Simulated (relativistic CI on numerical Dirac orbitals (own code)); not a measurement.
# Pm XXXVII (Pm³⁶⁺): levels and lines, part 2 of 2

What are the lowest levels and the strongest lines of Pm³⁶⁺? One CI run answers it; runs with one setting changed show what the result hangs on.

Calculated with an in-house relativistic CI code, version 2; Dirac-Coulomb-Breit CI, KLI orbitals optimised for each configuration. The steps go on from the part before.

**3. Slater integrals scaled by 0.9**

Settings of the run:

```ini
atom Pm  Z=61  charge=36  electrons=25
nucleus A=145  rms_radius_fm=4.9620
hamiltonian dirac-coulomb  breit=on  qed=on  c_scale=1
orbitals kli  potential=per-configuration
slater_scale 0.9
correlation none
mixing on
configurations
  [Ar] 3d7
  [Ne] 3s2 3p5 3d8
  [Ne] 3s2 3p4 3d9
  [Ne] 3s 3p6 3d8
  [Ne] 3p6 3d9
  [Ne] 3s 3p5 3d9
  [Ar] 3d6 4s
  [Ar] 3d6 4p
  [Ar] 3d6 4d
  [Ne] 3s2 3p4 3d8 4s
  [Ne] 3s2 3p4 3d8 4p
  [Ne] 3s2 3p5 3d7 4s
  [Ar] 3d6 4f
  [Ne] 3s2 3p5 3d7 4p
  [Ar] 3d5 4s2
  [Ne] 3s 3p6 3d7 4s
end
```

Result record:

```text
status: converged
levels [i, E_cm, J2, conf, term, w_term, w_jj]:
  - [0, 0, 9, "3s2 3p6 3d7", "4F", 0.6635, 0.9624]
  - [1, 69889.458, 3, "3s2 3p6 3d7", "2P", 0.4934, 0.976]
  - [2, 100817.45, 5, "3s2 3p6 3d7", "2D", 0.483, 0.9115]
  - [3, 194795.06, 7, "3s2 3p6 3d7", "4F", 0.8895, 0.9783]
  - [4, 240988.33, 9, "3s2 3p6 3d7", "2G", 0.3655, 0.9504]
  - [5, 248672.85, 3, "3s2 3p6 3d7", "4F", 0.3763, 0.9754]
  - [6, 259276.35, 5, "3s2 3p6 3d7", "4P", 0.6029, 0.9327]
  - [7, 271521.67, 1, "3s2 3p6 3d7", "4P", 0.5257, 0.9947]
  - [8, 288173.05, 11, "3s2 3p6 3d7", "2H", 0.9999, 0.9999]
  - [9, 316789.57, 7, "3s2 3p6 3d7", "2G", 0.5619, 0.9271]
  - [10, 354793.7, 5, "3s2 3p6 3d7", "2F", 0.7046, 0.9362]
  - [11, 436699.59, 3, "3s2 3p6 3d7", "2D", 0.5674, 0.5841]
  - "... 188 more rows left out ..."
n_levels_all: 2750
total_energy [Ha]: -9142.5667088
configurations [conf, odd, states, E_av_cm, breit_Ha, qed_Ha, corr_Ha]:
  - ["3s2 3p6 3d7", 0, 120, 330815, 8.311, 5.848, "-"]
  - ["3s2 3p5 3d8", 1, 270, 2.9999e+06, 8.247, 5.841, "-"]
  - ["3s2 3p4 3d9", 0, 150, 5.71986e+06, 8.185, 5.835, "-"]
  - ["3s 3p6 3d8", 0, 90, 5.0496e+06, 8.271, 5.772, "-"]
  - ["3p6 3d9", 0, 10, 9.83709e+06, 8.235, 5.697, "-"]
  - ["3s 3p5 3d9", 1, 120, 7.70788e+06, 8.208, 5.766, "-"]
  - ["3s2 3p6 3d6 4s", 0, 420, 8.5597e+06, 8.291, 5.877, "-"]
  - ["3s2 3p6 3d6 4p", 1, 1260, 9.31864e+06, 8.298, 5.854, "-"]
  - ["3s2 3p6 3d6 4d", 0, 2100, 1.03034e+07, 8.274, 5.851, "-"]
  - ["3s2 3p4 3d8 4s", 0, 1350, 1.38304e+07, 8.16, 5.863, "-"]
  - ["3s2 3p4 3d8 4p", 1, 4050, 1.45927e+07, 8.167, 5.839, "-"]
  - ["3s2 3p5 3d7 4s", 1, 1440, 1.11693e+07, 8.224, 5.87, "-"]
  - ["3s2 3p6 3d6 4f", 1, 2940, 1.11904e+07, 8.261, 5.851, "-"]
  - ["3s2 3p5 3d7 4p", 0, 4320, 1.19299e+07, 8.231, 5.846, "-"]
  - "... 2 more rows left out ..."
ionisation_energy [eV]: 2549.44
```

Run time: 1.4 s. Hardware: 1 thread, shared host.

Shifts of the excitation energies against the main run, counted from its lowest level (cm⁻¹): (levels that can't be paired are left out)

```
                           level  main run     shift
             3d7 [3d5/2^3] J=3/2     76730   -6840.6
             3d7 [3d5/2^3] J=5/2    108876   -8058.4
                       3d7 4F7/2    192827   +1967.9
     3d7 [3d3/2^3 3d5/2^4] J=9/2    245657   -4668.6
     3d7 [3d3/2^3 3d5/2^4] J=3/2    251679   -3006.2
     3d7 [3d3/2^3 3d5/2^4] J=5/2    263277   -4001.0
     3d7 [3d3/2^3 3d5/2^4] J=1/2    277624   -6102.4
                      3d7 2H11/2    297978   -9805.0
3d7 [3d3/2^3 3d5/2^4] J=7/2 (ii)    326874  -10084.6
3d7 [3d3/2^3 3d5/2^4] J=5/2 (ii)    371694  -16900.0
     3d7 [3d3/2^2 3d5/2^5] J=5/2    440239   -2635.0
```

**4. The first 3 configurations alone**

Settings of the run:

```ini
atom Pm  Z=61  charge=36  electrons=25
nucleus A=145  rms_radius_fm=4.9620
hamiltonian dirac-coulomb  breit=on  qed=on  c_scale=1
orbitals kli  potential=per-configuration
slater_scale 1
correlation none
mixing on
configurations
  [Ar] 3d7
  [Ne] 3s2 3p5 3d8
  [Ne] 3s2 3p4 3d9
end
```

Result record:

```text
status: converged
levels [i, E_cm, J2, conf, term, w_term, w_jj]:
  - [0, 0, 9, "3p6 3d7", "4F", 0.6804, 0.9552]
  - [1, 79786.4, 3, "3p6 3d7", "2P", 0.4864, 0.9728]
  - [2, 109956.85, 5, "3p6 3d7", "2D", 0.474, 0.8948]
  - [3, 192745.01, 7, "3p6 3d7", "4F", 0.8973, 0.9749]
  - [4, 245485.8, 9, "3p6 3d7", "2G", 0.3839, 0.9414]
  - [5, 252343.84, 3, "3p6 3d7", "4F", 0.3911, 0.9693]
  - [6, 263607.83, 5, "3p6 3d7", "4P", 0.608, 0.9185]
  - [7, 280317.88, 1, "3p6 3d7", "4P", 0.542, 0.9929]
  - [8, 297289.85, 11, "3p6 3d7", "2H", 1, 1]
  - [9, 327610.46, 7, "3p6 3d7", "2G", 0.5943, 0.9101]
  - [10, 372993.31, 5, "3p6 3d7", "2F", 0.7203, 0.9257]
  - [11, 440888.58, 5, "3p6 3d7", "4F", 0.4978, 0.9362]
  - "... 80 more rows left out ..."
n_levels_all: 92
total_energy [Ha]: -9142.5997885
configurations [conf, odd, states, E_av_cm, breit_Ha, qed_Ha, corr_Ha]:
  - ["3p6 3d7", 0, 120, 338075, 8.311, 5.848, "-"]
  - ["3p5 3d8", 1, 270, 3.00716e+06, 8.247, 5.841, "-"]
  - ["3p4 3d9", 0, 150, 5.72712e+06, 8.185, 5.835, "-"]
```

Wall time 0.11 s (1 thread, shared host).

Shifts of the excitation energies against the main run, counted from its lowest level (cm⁻¹):

```
                           level  main run    shift
             3d7 [3d5/2^3] J=3/2     76730  +3056.3
             3d7 [3d5/2^3] J=5/2    108876  +1081.0
                       3d7 4F7/2    192827    -82.2
     3d7 [3d3/2^3 3d5/2^4] J=9/2    245657   -171.1
     3d7 [3d3/2^3 3d5/2^4] J=3/2    251679   +664.8
     3d7 [3d3/2^3 3d5/2^4] J=5/2    263277   +330.5
     3d7 [3d3/2^3 3d5/2^4] J=1/2    277624  +2693.8
                      3d7 2H11/2    297978   -688.2
3d7 [3d3/2^3 3d5/2^4] J=7/2 (ii)    326874   +736.3
3d7 [3d3/2^3 3d5/2^4] J=5/2 (ii)    371694  +1299.6
     3d7 [3d3/2^2 3d5/2^5] J=5/2    440239   +649.4
     3d7 [3d3/2^2 3d5/2^5] J=3/2    447491   +662.7
```

**5. The first configuration alone**

Changes to the settings of step 4:

```diff
@@ -9,4 +9,2 @@
   [Ar] 3d7
-  [Ne] 3s2 3p5 3d8
-  [Ne] 3s2 3p4 3d9
 end
```

Result record:

```text
status: converged
levels [i, E_cm, J2, conf, term, w_term, w_jj]:
  - [0, 0, 9, "3d7", "4F", 0.6811, 0.9557]
  - [1, 85123.674, 3, "3d7", "2P", 0.4839, 0.974]
  - [2, 116943.18, 5, "3d7", "2D", 0.4639, 0.8892]
  - [3, 192598.76, 7, "3d7", "4F", 0.8983, 0.975]
  - [4, 244708.29, 9, "3d7", "2G", 0.3804, 0.9429]
  - [5, 255668.38, 3, "3d7", "4F", 0.3986, 0.9672]
  - [6, 266030.28, 5, "3d7", "4P", 0.6108, 0.9145]
  - [7, 285001.36, 1, "3d7", "4P", 0.5482, 0.9934]
  - [8, 294804.01, 11, "3d7", "2H", 1, 1]
  - [9, 329243.11, 7, "3d7", "2G", 0.6016, 0.9065]
  - [10, 377236.12, 5, "3d7", "2F", 0.7273, 0.9241]
  - [11, 444195.67, 5, "3d7", "4F", 0.4838, 0.9297]
  - "... 7 more rows left out ..."
n_levels_all: 19
total_energy [Ha]: -9142.5884621
configurations [conf, odd, states, E_av_cm, breit_Ha, qed_Ha, corr_Ha]:
  - ["3d7", 0, 120, 335590, 8.311, 5.848, "-"]
```

Run time: 0.043 s. Hardware: 1 thread, shared host.

Shifts of the excitation energies against the main run, counted from its lowest level (cm⁻¹):

```
                           level  main run    shift
             3d7 [3d5/2^3] J=3/2     76730  +8393.6
             3d7 [3d5/2^3] J=5/2    108876  +8067.3
                       3d7 4F7/2    192827   -228.4
     3d7 [3d3/2^3 3d5/2^4] J=9/2    245657   -948.6
     3d7 [3d3/2^3 3d5/2^4] J=3/2    251679  +3989.3
     3d7 [3d3/2^3 3d5/2^4] J=5/2    263277  +2752.9
     3d7 [3d3/2^3 3d5/2^4] J=1/2    277624  +7377.3
                      3d7 2H11/2    297978  -3174.1
3d7 [3d3/2^3 3d5/2^4] J=7/2 (ii)    326874  +2369.0
3d7 [3d3/2^3 3d5/2^4] J=5/2 (ii)    371694  +5542.5
     3d7 [3d3/2^2 3d5/2^5] J=5/2    440239  +3956.5
     3d7 [3d3/2^2 3d5/2^5] J=3/2    447491  +4314.4
```

**6. What each setting moved**

What follows sums up all 2 parts.

| run | time | mean size of shift, levels followed (cm⁻¹) | lowest level | ionisation energy (eV) |
| --- | --- | --- | --- | --- |
| main run | 1.4 s | 0 | 3d7 [3d5/2^3] J=9/2 | 2549.3 |
| Slater integrals scaled by 0.9 | 1.4 s | 6734 | 3d7 [3d5/2^3] J=9/2 | 2549.4 |
| the first 3 configurations alone | 0.11 s | 1010 | 3d7 [3d5/2^3] J=9/2 | - |
| the first configuration alone | 0.043 s | 4259 | 3d7 [3d5/2^3] J=9/2 | - |

The tabulated theoretical ionisation energy (NIST) is 2549 eV.

**7. Outcome**

```
                                                                         quantity                                                      value
                                                                     lowest level                                        3d7 [3d5/2^3] J=9/2
                                                                 first excitation                            3d7 [3d5/2^3] J=3/2, 76730 cm⁻¹
                                                 lowest level of the other parity                                 3p5 3d8 4G°11/2, 284.29 eV
                                                              levels in the model                                                       2750
fastest E1 line (by rate) to the lowest level among the lowest 200 of 2750 levels  1.128 nm, from 3d6 4p [3d3/2^3 3d5/2^3 4p1/2] J=7/2° (ii)
                                                                ionisation energy                                                  2549.3 eV
                                  ionisation energy, tabulated theoretical (NIST)                                                    2549 eV
```

3d7 [3d5/2^3] J=9/2 comes out lowest; its LS label holds 68 % and its jj label 96 %; over the low levels the means are 58 and 91 %, so jj coupling describes them better. The ionisation energy agrees with the tabulated theoretical value within its uncertainty of 5 eV. Of the changes tried, the run «Slater integrals scaled by 0.9» moves the low levels most, by 6734 cm⁻¹ on average. Lifetimes count radiative decay inside the model alone.
